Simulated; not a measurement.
# C3F6: one molecule under many settings, part 2 of 2

Gaussian basis; the settings change from run to run. Earlier steps stand in the parts before.

## 6. RPA/def2-mTZVPP

Options: charge +1, multiplicity 2.

File in.yaml:

```yaml
crystal:
  periodic: [false, false, false]
  atoms:
    - {symbol: F, position_ang: [1.954790, -0.172252, 0.085125]}
    - {symbol: C, position_ang: [0.724677, -0.356156, -0.370232]}
    - {symbol: F, position_ang: [0.696158, -1.130091, -1.444734]}
    - {symbol: C, position_ang: [-0.275084, 0.783234, -0.261067]}
    - {symbol: F, position_ang: [-1.143851, 0.966972, -1.243834]}
    - {symbol: F, position_ang: [0.114795, 1.924712, 0.286088]}
    - {symbol: C, position_ang: [-0.420098, -0.442509, 0.625601]}
    - {symbol: F, position_ang: [-1.410722, -1.289011, 0.388002]}
    - {symbol: F, position_ang: [-0.152164, -0.331199, 1.917951]}
basis:
  gaussian: {orbitals: def2-mTZVPP}
total_charge: 1
magnetization: {spin_polarized: true, initial_magnetization: 1}
hamiltonian: {xc: {name: PBE0}}
correlation: {method: rpa}
```

The run is started by

```bash
> dft run in.yaml --threads 4 --pin off --events-out ev --progress --plain --max-ram 11315MiB
```

Log:

```text
Functional definition: PBE0
  name "PBE0"
  cite "Adamo & Barone, J. Chem. Phys. 110, 6158 (1999) doi:10.1063/1.478522"
  cite "Perdew, Burke & Ernzerhof, Phys. Rev. Lett. 77, 3865 (1996) doi:10.1103/PhysRevLett.77.3865"
  parent pbe
  parameter a = 0.25
  parameter kappa = 0.804
  parameter beta = 0.06672455060314922
  exchange = (1 - a)*pbe_x(kappa = kappa, mu = beta*pi^2/3) + a*exact_x
  correlation = pbe_c(beta = beta)
1773 factors; integrals over basis functions are off by at most 1.2e-3 eV
mean field evaluation 1: about -19382.7652 eV, gradient 4.1e1 eV
mean field evaluation 2: about -19382.7935 eV, gradient 4.1e1 eV
mean field evaluation 4: about -19386.3780 eV, gradient 1.0e1 eV
mean field evaluation 8: about -19386.7569 eV, gradient 1.6e-1 eV
mean field evaluation 16: about -19386.7570 eV, gradient 5.3e-3 eV
mean field evaluation 32: about -19386.7550 eV, gradient 1.8e-1 eV
mean field evaluation 64: about -19386.7571 eV, gradient 5.5e-8 eV
mean field -19386.75708714 eV, -712.4501821364 hartree, gradient 1.1e-8 eV, S^2 0.752783; 3 other end points of the search recorded, 0 dependent functions left out
9 core orbitals not correlated: weight in the atoms' cores, before any rotation towards them, 1.000 or more for the frozen orbitals, at most 0.000 for the correlated occupied ones
reference -19317.34214267 eV, -709.8992299784 hartree; 27, 26 occupied and 165, 166 virtual orbitals, 1773 factors
Total energy: -19378.09439587 eV, -712.1318341041 hartree
```

Wall time 42 s (4 threads of Intel Xeon Platinum 8375C at 2.90GHz, shared host); peak memory 0.97 GiB.

⟨S²⟩ 0.753.

## 7. revPBE/def2-mTZVP

Options: density fitting with def2-universal-jkfit, D4 dispersion, high accuracy.

in.yaml, as its differences from that of step 6:

```diff
@@ -13,6 +13,4 @@
 basis:
-  gaussian: {orbitals: def2-mTZVPP}
-total_charge: 1
-magnetization: {spin_polarized: true, initial_magnetization: 1}
-hamiltonian: {xc: {name: PBE0}}
-correlation: {method: rpa}
+  gaussian: {orbitals: def2-mTZVP, fitting: {mean_field: def2-universal-jkfit}}
+hamiltonian: {xc: {name: revPBE}, dispersion: d4}
+accuracy: high
```

Same command.

Log:

```text
Functional definition: revPBE
  name "revPBE"
  cite "Zhang & Yang, Phys. Rev. Lett. 80, 890 (1998) doi:10.1103/PhysRevLett.80.890"
  cite "Perdew, Burke & Ernzerhof, Phys. Rev. Lett. 77, 3865 (1996) doi:10.1103/PhysRevLett.77.3865"
  parameter kappa = 1.245
  parameter beta = 0.06672455060314922
  exchange = pbe_x(kappa = kappa, mu = beta*pi^2/3)
  correlation = pbe_c(beta = beta)
687 factors; integrals over basis functions are off by at most 1.6e0 eV
mean field evaluation 1: about -19408.1127 eV, gradient 4.6e1 eV
mean field evaluation 2: about -19407.6488 eV, gradient 5.2e1 eV
mean field evaluation 4: about -19411.0501 eV, gradient 1.9e0 eV
mean field evaluation 8: about -19411.0527 eV, gradient 2.9e-2 eV
mean field evaluation 16: about -19411.0527 eV, gradient 1.8e-6 eV
mean field -19411.05274644 eV, -713.3430311477 hartree, gradient 4.8e-8 eV, S^2 0.000000; 0 other end points of the search recorded, 0 dependent functions left out
reference -19411.05274981 eV, -713.3430312714 hartree; 36, 36 occupied and 135, 135 virtual orbitals, 687 factors
Total energy: -19411.74167183 eV, -713.3683486887 hartree
```

It took 2.8 s on 4 threads of Intel Xeon Platinum 8375C at 2.90GHz, shared host; peak memory 0.27 GiB.

## 8. PBEsol/cc-pVTZ

Options: high accuracy.

in.yaml, as its differences from that of step 7:

```diff
@@ -13,4 +13,5 @@
 basis:
-  gaussian: {orbitals: def2-mTZVP, fitting: {mean_field: def2-universal-jkfit}}
-hamiltonian: {xc: {name: revPBE}, dispersion: d4}
+  gaussian: {orbitals: cc-pVTZ}
+hamiltonian: {xc: {name: PBEsol}}
 accuracy: high
+output: {forces: true}
```

Same command.

Log:

```text
Functional definition: PBEsol
  name "PBEsol"
  cite "Perdew et al., Phys. Rev. Lett. 100, 136406 (2008) doi:10.1103/PhysRevLett.100.136406"
  cite "Perdew, Burke & Ernzerhof, Phys. Rev. Lett. 77, 3865 (1996) doi:10.1103/PhysRevLett.77.3865"
  parent pbesol
  exchange = pbesol_x
  correlation = pbesol_c
4788 factors; integrals over basis functions are off by at most 3.7e-8 eV
mean field evaluation 1: about -19336.0773 eV, gradient 4.2e1 eV
mean field evaluation 2: about -19336.1382 eV, gradient 4.4e1 eV
mean field evaluation 4: about -19338.5608 eV, gradient 2.8e0 eV
mean field evaluation 8: about -19338.5588 eV, gradient 5.0e-2 eV
mean field evaluation 16: about -19338.5588 eV, gradient 1.4e-5 eV
mean field -19338.55884418 eV, -710.6789293776 hartree, gradient 6.2e-8 eV, S^2 0.000000; 0 other end points of the search recorded, 0 dependent functions left out
the calculation of the forces begins
reference -19338.55884626 eV, -710.6789294540 hartree; 36, 36 occupied and 234, 234 virtual orbitals, 4788 factors
Total energy: -19338.55884626 eV, -710.6789294540 hartree
Atom 0 at     1.954790    -0.172252     0.085125 Å, force     0.504803     0.098647     0.218989 eV/Å
Atom 1 at     0.724677    -0.356156    -0.370232 Å, force    -0.047955     0.023593     0.024800 eV/Å
Atom 2 at     0.696158    -1.130091    -1.444734 Å, force    -0.048764    -0.322623    -0.454045 eV/Å
Atom 3 at    -0.275084     0.783234    -0.261067 Å, force     0.019141    -0.052939     0.017415 eV/Å
Atom 4 at    -1.143851     0.966972    -1.243834 Å, force    -0.367655     0.040881    -0.419106 eV/Å
Atom 5 at     0.114795     1.924712     0.286088 Å, force     0.185839     0.462083     0.253720 eV/Å
Atom 6 at    -0.420098    -0.442509     0.625601 Å, force     0.028869     0.029382    -0.042163 eV/Å
Atom 7 at    -1.410722    -1.289011     0.388002 Å, force    -0.413909    -0.350097    -0.136219 eV/Å
Atom 8 at    -0.152164    -0.331199     1.917951 Å, force     0.139632     0.071074     0.536608 eV/Å
Dipole moment:    -0.000003     0.000000    -0.000000 e Å
```

It took 17 s on 4 threads of Intel Xeon Platinum 8375C at 2.90GHz, shared host; peak memory 2 GiB.

Largest force 0.559 eV/Å, dipole 0.00 D.

## 9. PBE0/aug-cc-pVDZ

Options: charge -1, multiplicity 2, high accuracy.

in.yaml, as its differences from that of step 8:

```diff
@@ -13,5 +13,6 @@
 basis:
-  gaussian: {orbitals: cc-pVTZ}
-hamiltonian: {xc: {name: PBEsol}}
+  gaussian: {orbitals: aug-cc-pVDZ}
+total_charge: -1
+magnetization: {spin_polarized: true, initial_magnetization: 1}
+hamiltonian: {xc: {name: PBE0}}
 accuracy: high
-output: {forces: true}
```

The command is unchanged.

Log:

```text
Functional definition: PBE0
  name "PBE0"
  cite "Adamo & Barone, J. Chem. Phys. 110, 6158 (1999) doi:10.1063/1.478522"
  cite "Perdew, Burke & Ernzerhof, Phys. Rev. Lett. 77, 3865 (1996) doi:10.1103/PhysRevLett.77.3865"
  parent pbe
  parameter a = 0.25
  parameter kappa = 0.804
  parameter beta = 0.06672455060314922
  exchange = (1 - a)*pbe_x(kappa = kappa, mu = beta*pi^2/3) + a*exact_x
  correlation = pbe_c(beta = beta)
4239 factors; integrals over basis functions are off by at most 3.0e-9 eV
mean field evaluation 1: about -19390.4299 eV, gradient 1.8e1 eV
mean field evaluation 2: about -19390.1755 eV, gradient 2.2e1 eV
mean field evaluation 4: about -19391.7623 eV, gradient 2.2e0 eV
mean field evaluation 8: about -19392.1180 eV, gradient 7.9e-1 eV
mean field evaluation 16: about -19392.1214 eV, gradient 3.9e-3 eV
mean field evaluation 32: about -19392.4489 eV, gradient 5.0e-8 eV
mean field evaluation 64: about -19392.1194 eV, gradient 2.4e-1 eV
mean field evaluation 96: about -19392.1270 eV, gradient 3.6e-1 eV
mean field -19392.44890787 eV, -712.6593526901 hartree, gradient 6.1e-8 eV, S^2 0.750094; 9 other end points of the search recorded, 0 dependent functions left out
reference -19392.44891069 eV, -712.6593527940 hartree; 37, 36 occupied and 170, 171 virtual orbitals, 4239 factors
Total energy: -19392.44891069 eV, -712.6593527940 hartree
```

Wall time 81 s (4 threads of Intel Xeon Platinum 8375C at 2.90GHz, shared host); peak memory 2.1 GiB.

⟨S²⟩ 0.750.

## 10. BLYP/6-31G

Set apart from the defaults: D3(BJ) with three-body dispersion, relativity set to scalar.

in.yaml, as its differences from that of step 9:

```diff
@@ -13,6 +13,4 @@
 basis:
-  gaussian: {orbitals: aug-cc-pVDZ}
-total_charge: -1
-magnetization: {spin_polarized: true, initial_magnetization: 1}
-hamiltonian: {xc: {name: PBE0}}
-accuracy: high
+  gaussian: {orbitals: 6-31G}
+hamiltonian: {xc: {name: BLYP}, dispersion: d3bjatm, pseudopotentials: {relativity: scalar}}
+output: {forces: true}
```

The command is unchanged.

Log:

```text
Functional definition: BLYP
  name "BLYP"
  cite "Becke, Phys. Rev. A 38, 3098 (1988) doi:10.1103/PhysRevA.38.3098"
  cite "Lee, Yang & Parr, Phys. Rev. B 37, 785 (1988) doi:10.1103/PhysRevB.37.785"
  parameter beta = 0.0042
  parameter a = 0.04918
  parameter b = 0.132
  parameter c = 0.2533
  parameter d = 0.349
  exchange = b88_x(beta = beta)
  correlation = lyp_c(a = a, b = b, c = c, d = d)
1065 factors; their error is unknown
mean field evaluation 1: about -19413.5399 eV, gradient 4.4e1 eV
mean field evaluation 2: about -19407.8151 eV, gradient 7.8e1 eV
mean field evaluation 4: about -19416.4227 eV, gradient 1.3e0 eV
mean field evaluation 8: about -19416.2971 eV, gradient 9.7e-3 eV
mean field -19416.29714739 eV, -713.5357593277 hartree, gradient 5.5e-5 eV, S^2 0.000000; 0 other end points of the search recorded, 0 dependent functions left out
the calculation of the forces begins
reference -19416.29732696 eV, -713.5357659268 hartree; 36, 36 occupied and 45, 45 virtual orbitals, 1065 factors
Total energy: -19416.64373402 eV, -713.5484961513 hartree
Relativity: scalar
Atom 0 at     1.954790    -0.172252     0.085125 Å, force     2.982824     0.505906     1.187170 eV/Å
Atom 1 at     0.724677    -0.356156    -0.370232 Å, force    -1.887487     0.926896     0.972683 eV/Å
Atom 2 at     0.696158    -1.130091    -1.444734 Å, force    -0.164988    -1.889639    -2.639216 eV/Å
Atom 3 at    -0.275084     0.783234    -0.261067 Å, force     0.752186    -2.081640     0.684337 eV/Å
Atom 4 at    -1.143851     0.966972    -1.243834 Å, force    -2.135320     0.356134    -2.423771 eV/Å
Atom 5 at     0.114795     1.924712     0.286088 Å, force     1.012284     2.751313     1.402287 eV/Å
Atom 6 at    -0.420098    -0.442509     0.625601 Å, force     1.135131     1.154907    -1.656831 eV/Å
Atom 7 at    -1.410722    -1.289011     0.388002 Å, force    -2.421070    -2.059569    -0.676382 eV/Å
Atom 8 at    -0.152164    -0.331199     1.917951 Å, force     0.726442     0.335692     3.149724 eV/Å
Dipole moment:    -0.000001    -0.000001    -0.000001 e Å
```

Wall time 0.95 s (4 threads of Intel Xeon Platinum 8375C at 2.90GHz, shared host).

Largest force 3.250 eV/Å, dipole 0.00 D.

## 11. All runs side by side

```
             level  charge  multiplicity               geometry  functions  energy (eV)    time
    B2PLYP/pcseg-2       0             1  relaxed, point charge        270   -19405.976   6.5 s
    PBEsol/cc-pVDZ       0             3                relaxed        126   -19325.873    26 s
      BLYP/cc-pVDZ       0             1                 shaken        126   -19387.913   1.4 s
wB97M-V/def2-TZVPD       0             1                relaxed        351   -19413.734    18 s
   RPA/def2-mTZVPP       1             2                relaxed        201   -19378.094    42 s
 revPBE/def2-mTZVP       0             1                relaxed        171   -19411.742   2.8 s
    PBEsol/cc-pVTZ       0             1                relaxed        270   -19338.559    17 s
  PBE0/aug-cc-pVDZ      -1             2                relaxed        207   -19392.449    81 s
        BLYP/6-31G       0             1                relaxed         81   -19416.644  0.95 s
```

## 12. Results

This closing draws on all 2 parts.

| quantity | value |
| --- | --- |
| runs | 9 |
| quickest | BLYP/6-31G, 0.95 s |
| slowest | PBE0/aug-cc-pVDZ, 81 s |
| spread of total energies, same state and geometry | 78.1 eV |
| dipole, same state and geometry | 0.00 to 0.00 D |

In words: Run time spans a factor of 85, from BLYP/6-31G to PBE0/aug-cc-pVDZ. The jobs differ in tasks and options as well as level. Total energies at one charge and spin differ by 78 eV between levels, so only differences within one level mean anything. At the PBE0-D4/def2-TZVP geometry and in the same state, runs without warnings or point charges leave forces up to 3.25 eV/Å (BLYP/6-31G), against 79.6 eV/Å where the atoms were moved.
